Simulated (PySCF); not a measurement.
# Germanium monoxide (GeO): NMR shifts, electronic excitations and K edges in gas and solvents

Aim: compute the NMR shifts, electronic excitations and K edges of Germanium monoxide (GeO) (`[O+]#[Ge-]`), and see what a dielectric continuum does where one was used.

Programs: PySCF 2.14.0, with density-fitted response routines of our own. Each step states its level of theory. These are calculated values for one molecule, in the gas phase or a continuum, unless marked as measured. Atoms count from 0, in the outputs and in this text.

**Measured values to compare with.**

NIST CCCBDB Release 22 (SRD 101), experimental dipoles reports, for the gas: dipole moment 3.272 D.

The results are compared with them further down.

### 1 The starting structure

2 atoms, charge 0, multiplicity 1; geometry from: GFN2-xTB. The atoms were then displaced at random by about 0.01 Å, so the start is not that level's minimum.

Bonds of the start (Å): O0–Ge1 1.60.

### 2 Geometry optimisation at PBE0-D3(BJ)/def2-SVP

What the job is given:

```
{"job": {"xc": "PBE0", "basis": "def2-SVP", "d3": "d3bj", "grid": 1, "shake": 0.01, "kind": "geom"}, "charge": 0, "multiplicity": 1}
O      0.809640    -0.028960     0.001950
Ge    -0.792150     0.000140    -0.014070
```

Command:

```console
$ OMP_NUM_THREADS=1 python probes_run.py task.json out
```

The driver reads the jobs from task.json and runs them one after another.

What it wrote:

```text
step   0  E = -2151.55915919  max force = 0.022866
step   1  E = -2151.55959622  max force = 0.005062
step   2  E = -2151.55961959  max force = 0.000181
step   3  E = -2151.55961954  max force = 0.000012
optimisation converged
```

It took 2.2 s on 1 thread of AMD EPYC 7B13, shared host; peak memory 0.26 GiB.

Along the way:

```tsv
step	energy from step 0 (eV)	largest force component (eV/Å)
0	0.0000	1.1758
1	-0.0119	0.2603
2	-0.0125	0.0093
3	-0.0125	0.0006
```

The bond:

```tsv
bond	before (Å)	after (Å)	change (Å)
O0–Ge1	1.602	1.624	+0.021
```

The next job starts from the end point, and lists it.

```tsv
at the end point	value
point group (found at 0.08 Å tolerance)	Cinfv
rotational constants (GHz, main isotopes)	14.580, 14.580
dipole moment (D)	3.04
```

### 3 NMR shieldings: PBE0/pcSseg-1 in acetonitrile

What the job is given:

```
{"job": {"kind": "nmr", "xc": "PBE0", "basis": "pcSseg-1", "solvent": "acetonitrile", "pop": true}, "charge": 0, "multiplicity": 1}
O      0.821284    -0.038275     0.004798
Ge    -0.801453     0.009448    -0.016827
```

Method: GIAO PBE0/pcSseg-1 NMR shielding, non-relativistic, IEF-PCM acetonitrile.

What it wrote:

```text
coarse grid: 12600 points
cycle   1  E = -2151.4075684617  dE = -4.821e-01  |g| = 1.313e+00  |ddm| = 1.550e+00
cycle   2  E = -2149.0379250888  dE =  2.370e+00  |g| = 3.042e+00  |ddm| = 2.580e+00
cycle   3  E = -2151.5853329253  dE = -2.547e+00  |g| = 6.227e-01  |ddm| = 2.305e+00
cycle   4  E = -2151.6655079236  dE = -8.017e-02  |g| = 1.642e-01  |ddm| = 3.494e-01
cycle   5  E = -2151.6679830182  dE = -2.475e-03  |g| = 2.742e-02  |ddm| = 1.425e-01
cycle   6  E = -2151.6680605457  dE = -7.753e-05  |g| = 3.403e-03  |ddm| = 1.991e-02
cycle   7  E = -2151.6680625298  dE = -1.984e-06  |g| = 8.550e-04  |ddm| = 1.885e-03
final grid: 24248 points
cycle   8  E = -2151.6680846403  dE =  7.917e-07  |g| = 2.192e-03  |ddm| = 1.583e-03
cycle   9  E = -2151.6680790657  dE =  5.575e-06  |g| = 5.786e-03  |ddm| = 4.106e-03
cycle  10  E = -2151.6680855791  dE = -6.513e-06  |g| = 1.009e-04  |ddm| = 2.997e-03
cycle  11  E = -2151.6680855799  dE = -7.958e-10  |g| = 7.538e-06  |ddm| = 5.367e-05
converged SCF energy = -2151.6680855799

GIAO shielding tensors (ppm)
atom      isotropic    diamagn.    paramagn.     s11        s22        s33       span
  0 O     -306.214     406.609    -712.823   -668.306   -668.288    417.953   1086.259
  1 Ge    1016.917    2756.925   -1740.008    145.957    145.979   2758.816   2612.859
```

Wall time 1.8 s (1 thread of AMD EPYC 7B13, shared host); peak memory 0.3 GiB.

The references, computed at this level on geometries of the same kind, shield at (ppm): ¹⁷O H2O 343.0, ⁷³Ge GeMe4 1329. Their shielding less the atom's gives the shift. The references are single molecules in the same continuum, so shifts against H2O, NH3, PH3, H3PO4 or CFCl3 are not on the usual liquid scales and can be off by tens of ppm.

```tsv
atoms	environment	σ (ppm)	δ (ppm)
O0	oxygen bonded to Ge	-306.2	649.2
Ge1	germanium bonded to O	1017	312
```

Charges from the same density, by scheme (e):

```tsv
atoms	Mulliken	IAO	Hirshfeld	ESP fit
O0	-0.71	-0.76	-0.47	-0.57
Ge1	0.71	0.76	0.47	0.57
```

Mayer bond orders: O0–Ge1 1.99.

### 4 Nuclear shieldings: PBE0/pcSseg-1 in benzene

What the job is given:

```
{"job": {"kind": "nmr", "xc": "PBE0", "basis": "pcSseg-1", "solvent": "benzene", "pop": false}, "charge": 0, "multiplicity": 1}
O      0.821284    -0.038275     0.004798
Ge    -0.801453     0.009448    -0.016827
```

Level: GIAO PBE0/pcSseg-1 NMR shielding, non-relativistic, IEF-PCM benzene.

What it wrote:

```text
coarse grid: 12600 points
cycle   1  E = -2151.3814261784  dE = -4.560e-01  |g| = 1.330e+00  |ddm| = 1.550e+00
cycle   2  E = -2148.3279559863  dE =  3.053e+00  |g| = 3.266e+00  |ddm| = 2.824e+00
cycle   3  E = -2151.5619612998  dE = -3.234e+00  |g| = 6.609e-01  |ddm| = 2.567e+00
cycle   4  E = -2151.6591962101  dE = -9.723e-02  |g| = 1.823e-01  |ddm| = 4.242e-01
cycle   5  E = -2151.6619891264  dE = -2.793e-03  |g| = 2.799e-02  |ddm| = 1.427e-01
cycle   6  E = -2151.6620661678  dE = -7.704e-05  |g| = 1.039e-02  |ddm| = 2.602e-02
cycle   7  E = -2151.6620865591  dE = -2.039e-05  |g| = 3.570e-03  |ddm| = 4.343e-03
cycle   8  E = -2151.6620890424  dE = -2.483e-06  |g| = 1.001e-03  |ddm| = 1.461e-03
final grid: 24248 points
cycle   9  E = -2151.6621099230  dE =  1.621e-06  |g| = 3.035e-03  |ddm| = 2.239e-03
cycle  10  E = -2151.6620963994  dE =  1.352e-05  |g| = 8.774e-03  |ddm| = 6.253e-03
cycle  11  E = -2151.6621117708  dE = -1.537e-05  |g| = 2.285e-05  |ddm| = 4.618e-03
cycle  12  E = -2151.6621117709  dE = -8.367e-11  |g| = 6.834e-06  |ddm| = 1.870e-05
converged SCF energy = -2151.6621117709

GIAO shielding tensors (ppm)
atom      isotropic    diamagn.    paramagn.     s11        s22        s33       span
  0 O     -362.172     405.080    -767.253   -751.983   -751.976    417.442   1169.425
  1 Ge     970.042    2757.445   -1787.402     75.509     75.530   2759.087   2683.578
```

Run time: 0.93 s. Hardware: 1 thread of AMD EPYC 7B13, shared host; peak memory 0.3 GiB.

In short: δ O0 701.0, Ge1 360 ppm.

### 5 Ultraviolet spectrum: PBE0/def2-SVPD

What the job is given:

```
{"job": {"kind": "uv", "xc": "PBE0", "basis": "def2-SVPD", "dynamic": true, "nstates": 6, "ntriplets": 0}, "charge": 0, "multiplicity": 1}
O      0.821284    -0.038275     0.004798
Ge    -0.801453     0.009448    -0.016827
```

With the program's defaults for keys left out, this is: TDDFT PBE0/def2-SVPD, vertical, gas phase, core orbitals frozen in the response.

What it wrote:

```text
coarse grid: 12600 points
cycle   1  E = -2151.3067752154  dE = -3.837e-01  |g| = 1.059e+00  |ddm| = 1.768e+00
cycle   2  E = -2147.4414272477  dE =  3.865e+00  |g| = 3.403e+00  |ddm| = 3.457e+00
cycle   3  E = -2151.5522655143  dE = -4.111e+00  |g| = 2.264e-01  |ddm| = 2.957e+00
cycle   4  E = -2151.5640469132  dE = -1.178e-02  |g| = 1.738e-01  |ddm| = 4.748e-01
cycle   5  E = -2151.5684235583  dE = -4.377e-03  |g| = 3.036e-02  |ddm| = 9.530e-02
cycle   6  E = -2151.5686068466  dE = -1.833e-04  |g| = 1.658e-02  |ddm| = 3.076e-02
cycle   7  E = -2151.5686619131  dE = -5.507e-05  |g| = 5.633e-03  |ddm| = 8.330e-03
cycle   8  E = -2151.5686691988  dE = -7.286e-06  |g| = 1.489e-04  |ddm| = 4.083e-03
final grid: 24248 points
cycle   9  E = -2151.5686769824  dE = -4.585e-09  |g| = 1.270e-04  |ddm| = 3.709e-04
cycle  10  E = -2151.5686769705  dE =  1.192e-08  |g| = 2.735e-04  |ddm| = 3.763e-04
cycle  11  E = -2151.5686769844  dE = -1.390e-08  |g| = 7.267e-05  |ddm| = 2.346e-04
cycle  12  E = -2151.5686769854  dE = -1.022e-09  |g| = 9.057e-06  |ddm| = 5.587e-05
cycle  13  E = -2151.5686769854  dE = -1.137e-11  |g| = 1.043e-06  |ddm| = 6.943e-06
converged SCF energy = -2151.5686769854

Static polarisability (au): isotropic 31.087, principal 27.699 27.700 37.863

Singlet excitations
state   eV       nm        f      main configurations
  1   4.8140    257.5   0.00000   H-1->L 0.50, H-2->L+1 0.50
  2   5.0403    246.0   0.04417   H->L 0.98
  3   5.0403    246.0   0.04417   H->L+1 0.98
  4   5.1279    241.8   0.00000   H-2->L+1 0.41, H-1->L 0.41, H-1->L+1 0.09
  5   5.1280    241.8   0.00000   H-1->L+1 0.41, H-2->L 0.41, H-2->L+1 0.09
  6   7.0367    176.2   0.02738   H-2->L 0.35, H-1->L+1 0.35, H->L+3 0.14
```

Run time: 1.2 s. Hardware: 1 thread of AMD EPYC 7B13, shared host; peak memory 0.3 GiB.

Frontier orbitals and where they lie:

```tsv
orbital	eV	atoms
HOMO−3	-12.88	O0 52 %, Ge1 48 %
HOMO−2	-9.04	O0 80 %, Ge1 20 %
HOMO−1	-9.04	O0 80 %, Ge1 20 %
HOMO	-8.66	Ge1 51 %, O0 49 %
LUMO	-2.12	Ge1 75 %, O0 25 %
LUMO+1	-2.12	Ge1 75 %, O0 25 %
LUMO+2	0.79	Ge1 83 %, O0 17 %
```

With each of the 6 states as a Gaussian band of 0.4 eV half-width at 1/e, the curve within the window shown has maxima at 246 nm (ε 3,600), 176 nm (ε 1,100) L/(mol cm). Beyond the last state computed it falls off for lack of states. The curve at chosen wavelengths:

(nm, ε (L/mol/cm)): (169, 632), (174, 1055), (179, 1028), (184, 636), (189, 268), (194, 82), (199, 20), (204, 8), (209, 25), (214, 103), (219, 320), (224, 774), (229, 1492), (234, 2357), (239, 3122), (244, 3539), (249, 3495), (254, 3055), (259, 2397), (264, 1709), (269, 1120), (274, 681), (279, 388), (284, 208), (289, 106), (294, 52)

Ground-state properties from the same run:

```tsv
property	computed	measured
dipole moment (D)	3.52	3.27
polarisability (Å³)	4.61	–
HOMO–LUMO gap (eV)	6.54	–
−ε(HOMO) (eV)	8.66	–
C6 with itself (au)	297	–
```

Measured: gas; NIST CCCBDB Release 22 (SRD 101), experimental dipoles.

### 6 Ultraviolet spectrum: PBE0/def2-SVPD in acetonitrile

What the job is given:

```
{"job": {"kind": "uv", "xc": "PBE0", "basis": "def2-SVPD", "solvent": "acetonitrile", "nstates": 6, "ntriplets": 0}, "charge": 0, "multiplicity": 1}
O      0.821284    -0.038275     0.004798
Ge    -0.801453     0.009448    -0.016827
```

Level: TDDFT PBE0/def2-SVPD, vertical, IEF-PCM acetonitrile (non-equilibrium linear response), core orbitals frozen in the response.

What it wrote:

```text
coarse grid: 12600 points
cycle   1  E = -2151.3573881369  dE = -4.342e-01  |g| = 1.017e+00  |ddm| = 1.768e+00
cycle   2  E = -2149.0925187915  dE =  2.265e+00  |g| = 2.875e+00  |ddm| = 3.083e+00
cycle   3  E = -2151.5644546552  dE = -2.472e+00  |g| = 2.504e-01  |ddm| = 2.514e+00
cycle   4  E = -2151.5787865765  dE = -1.433e-02  |g| = 1.230e-01  |ddm| = 3.498e-01
cycle   5  E = -2151.5802160509  dE = -1.429e-03  |g| = 9.152e-03  |ddm| = 9.058e-02
cycle   6  E = -2151.5802304938  dE = -1.444e-05  |g| = 9.174e-04  |ddm| = 1.294e-02
cycle   7  E = -2151.5802306537  dE = -1.599e-07  |g| = 2.840e-04  |ddm| = 1.596e-03
final grid: 24248 points
cycle   8  E = -2151.5802390091  dE =  6.367e-08  |g| = 6.283e-04  |ddm| = 7.089e-04
cycle   9  E = -2151.5802385237  dE =  4.854e-07  |g| = 1.649e-03  |ddm| = 1.543e-03
cycle  10  E = -2151.5802390906  dE = -5.669e-07  |g| = 6.161e-05  |ddm| = 1.154e-03
cycle  11  E = -2151.5802390910  dE = -3.847e-10  |g| = 4.202e-06  |ddm| = 5.301e-05
converged SCF energy = -2151.5802390910

Static polarisability (au): isotropic 38.495, principal 33.764 33.766 47.956

Singlet excitations
state   eV       nm        f      main configurations
  1   5.2636    235.6   0.00000   H-1->L 0.29, H-2->L+1 0.29, H-1->L+1 0.20
  2   5.2948    234.2   0.06067   H->L 0.97
  3   5.2948    234.2   0.06068   H->L+1 0.97
  4   5.5365    223.9   0.00000   H-1->L+1 0.45, H-2->L 0.45
  5   5.5366    223.9   0.00000   H-2->L+1 0.45, H-1->L 0.45
  6   7.3066    169.7   0.04245   H-2->L 0.22, H-1->L+1 0.22, H->L+2 0.15
```

Wall time 0.98 s (1 thread of AMD EPYC 7B13, shared host); peak memory 0.3 GiB.

This run: HOMO -8.67 eV, LUMO -1.89 eV; lowest singlet 5.26 eV.

### 7 Ultraviolet spectrum: PBE0/def2-SVPD in benzene

What the job is given:

```
{"job": {"kind": "uv", "xc": "PBE0", "basis": "def2-SVPD", "solvent": "benzene", "nstates": 6, "ntriplets": 0}, "charge": 0, "multiplicity": 1}
O      0.821284    -0.038275     0.004798
Ge    -0.801453     0.009448    -0.016827
```

With the program's defaults for keys left out, this is: TDDFT PBE0/def2-SVPD, vertical, IEF-PCM benzene (non-equilibrium linear response), core orbitals frozen in the response.

What it wrote:

```text
coarse grid: 12600 points
cycle   1  E = -2151.3321005584  dE = -4.090e-01  |g| = 1.036e+00  |ddm| = 1.768e+00
cycle   2  E = -2148.3702350521  dE =  2.962e+00  |g| = 3.112e+00  |ddm| = 3.251e+00
cycle   3  E = -2151.5547563505  dE = -3.185e+00  |g| = 2.592e-01  |ddm| = 2.723e+00
cycle   4  E = -2151.5715198835  dE = -1.676e-02  |g| = 1.425e-01  |ddm| = 4.171e-01
cycle   5  E = -2151.5737177109  dE = -2.198e-03  |g| = 1.070e-02  |ddm| = 9.292e-02
cycle   6  E = -2151.5737384044  dE = -2.069e-05  |g| = 3.986e-03  |ddm| = 2.051e-02
cycle   7  E = -2151.5737412523  dE = -2.848e-06  |g| = 1.605e-03  |ddm| = 2.764e-03
final grid: 24248 points
cycle   8  E = -2151.5737452397  dE =  4.072e-06  |g| = 4.664e-03  |ddm| = 4.464e-03
cycle   9  E = -2151.5737110406  dE =  3.420e-05  |g| = 1.352e-02  |ddm| = 1.262e-02
cycle  10  E = -2151.5737498782  dE = -3.884e-05  |g| = 9.545e-05  |ddm| = 9.401e-03
cycle  11  E = -2151.5737498791  dE = -8.954e-10  |g| = 5.251e-06  |ddm| = 7.381e-05
converged SCF energy = -2151.5737498791

Static polarisability (au): isotropic 34.270, principal 30.240 30.241 42.330

Singlet excitations
state   eV       nm        f      main configurations
  1   5.0050    247.7   0.00000   H-1->L 0.38, H-2->L+1 0.38, H-1->L+1 0.12
  2   5.1064    242.8   0.05752   H->L 0.98
  3   5.1064    242.8   0.05752   H->L+1 0.98
  4   5.2912    234.3   0.00000   H-1->L+1 0.48, H-2->L 0.48
  5   5.2912    234.3   0.00000   H-2->L+1 0.48, H-1->L 0.48
  6   7.0989    174.7   0.04968   H-2->L 0.28, H-1->L+1 0.28, H->L+2 0.13
```

Run time: 0.98 s. Hardware: 1 thread of AMD EPYC 7B13, shared host; peak memory 0.3 GiB.

In short: HOMO -8.66 eV, LUMO -2.01 eV; lowest singlet 5.00 eV.

### 8 K-edge absorption: BHandHLYP/def2-SVPD+aug-pcX-1

What the job is given:

```
{"job": {"kind": "xas", "xc": "BHandHLYP", "basis": {"default": "aug-pcX-1", "H": "pcseg-1", "Ge": "def2-SVPD"}}, "charge": 0, "multiplicity": 1}
O      0.821284    -0.038275     0.004798
Ge    -0.801453     0.009448    -0.016827
```

Level: core-valence-separated TDA BHandHLYP/aug-pcX-1 H:pcseg-1 Ge:def2-SVPD, K edges, non-relativistic, gas phase.

What it wrote:

```text
coarse grid: 12600 points
cycle   1  E = -2151.6639188453  dE = -4.839e-01  |g| = 1.013e+00  |ddm| = 1.648e+00
cycle   2  E = -2149.6271368682  dE =  2.037e+00  |g| = 2.898e+00  |ddm| = 2.609e+00
cycle   3  E = -2151.8893526314  dE = -2.262e+00  |g| = 1.285e-01  |ddm| = 2.090e+00
cycle   4  E = -2151.8938611525  dE = -4.509e-03  |g| = 7.596e-02  |ddm| = 2.340e-01
cycle   5  E = -2151.8946266642  dE = -7.655e-04  |g| = 1.728e-02  |ddm| = 4.676e-02
cycle   6  E = -2151.8946841840  dE = -5.752e-05  |g| = 5.060e-03  |ddm| = 1.747e-02
cycle   7  E = -2151.8946899084  dE = -5.724e-06  |g| = 8.626e-04  |ddm| = 4.365e-03
final grid: 24248 points
cycle   8  E = -2151.8946904015  dE =  5.434e-07  |g| = 1.914e-03  |ddm| = 1.736e-03
cycle   9  E = -2151.8946877350  dE =  2.667e-06  |g| = 4.198e-03  |ddm| = 3.652e-03
cycle  10  E = -2151.8946911067  dE = -3.372e-06  |g| = 2.445e-05  |ddm| = 2.516e-03
cycle  11  E = -2151.8946911067  dE = -7.230e-11  |g| = 5.612e-06  |ddm| = 2.169e-05
converged SCF energy = -2151.8946911067

O K edge
   eV          f      from atoms
  528.348   0.03331   O0
  528.348   0.03331   O0
  532.406   0.01623   O0
  533.773   0.00513   O0
  535.539   0.00709   O0
  535.796   0.00000   O0
  535.796   0.00000   O0
  535.869   0.00572   O0
```

It took 0.69 s on 1 thread of AMD EPYC 7B13, shared host; peak memory 0.3 GiB.

### 9 Run by run: NMR shifts

Shifts (ppm), with basis size and wall time:

```tsv
run	O0	Ge1	functions	time
PBE0/pcSseg-1 in acetonitrile	649.2	312	58	1.8 s
PBE0/pcSseg-1 in benzene	701.0	360	58	0.93 s
```

The continuum's effect on the ground state:

```tsv
solvent	ε	polarisation energy (Eh)	μ (D)
benzene	2.27	-0.0053	3.71
acetonitrile	35.69	-0.0133	4.25
```

### 10 Side by side: electronic excitations

Excitations and ground-state properties, with basis size and wall time:

```tsv
run	lowest singlet (eV)	brightest (eV)	f	gap (eV)	α (Å³)	μ (D)	functions	time
PBE0/def2-SVPD	4.81	5.04	0.044	6.54	4.61	3.52	61	1.2 s
PBE0/def2-SVPD in acetonitrile	5.26	5.29	0.061	6.78	5.70	4.68	61	0.98 s
PBE0/def2-SVPD in benzene	5.00	5.11	0.058	6.64	5.08	4.03	61	0.98 s
```

The continuum's effect on the ground state:

```tsv
solvent	ε	polarisation energy (Eh)	μ (D)
benzene	2.27	-0.0057	4.03
acetonitrile	35.69	-0.0147	4.68
```

### 11 What came out

| quantity | value |
| --- | --- |
| point group | Cinfv |
| rotational constants (main isotopes) | 14.58, 14.58 GHz |
| ¹⁷O shifts against H2O (PBE0/pcSseg-1, acetonitrile) | 649.2 ppm |
| ⁷³Ge shifts against GeMe4 (PBE0/pcSseg-1, acetonitrile) | 312 ppm |
| lowest singlet (PBE0/def2-SVPD) | 4.81 eV (258 nm), f = 0.000 |
| brightest single state of those computed | state 2, 5.04 eV, f = 0.044 |
| O K edge | first line 528.35 eV, strongest 528.35 eV (f = 0.033) |
| range of the shift of O0 | 649.2 to 701.0 ppm |
| range of the lowest singlet | 4.81 to 5.26 eV |

In words: Relaxing lowered the energy by 0.013 eV in 3 steps; the close pair that moved most is O0–Ge1, from 1.602 to 1.624 Å. At PBE0/pcSseg-1: Shielding is most anisotropic at Ge1 (span 2613 ppm, paramagnetic term -1740 ppm). The lowest singlet, at 4.81 eV, is HOMO−1→LUMO 0.50, HOMO−2→LUMO+1 0.50 and is dark; of the 6 states computed, the strongest absorption comes from states 2 to 3 together at 5.04 eV. The dipole moment, 3.52 D, compares with 3.27 D measured. At the O edge the strongest single line lifts a 1s electron of O0 into LUMO (weight 0.93), and it is the first line. Absolute edge energies from this method are off by several eV; spacings are better. In ppm, O0 moves most: its shift spreads over 51.7 ppm, from 649.2 (PBE0/pcSseg-1 in acetonitrile) to 701.0 (PBE0/pcSseg-1 in benzene). The continuum holds electrostatics alone: no hydrogen bonds to the solvent, and the gas-phase geometry is kept. The lowest singlet runs from 4.81 eV (PBE0/def2-SVPD) to 5.26 eV (PBE0/def2-SVPD in acetonitrile), while the orbital gap spans 6.54 to 6.78 eV. The lowest state need not be the same one in every run. Spin-orbit coupling is left out, which matters for shieldings and couplings at and beside the heavy atoms.
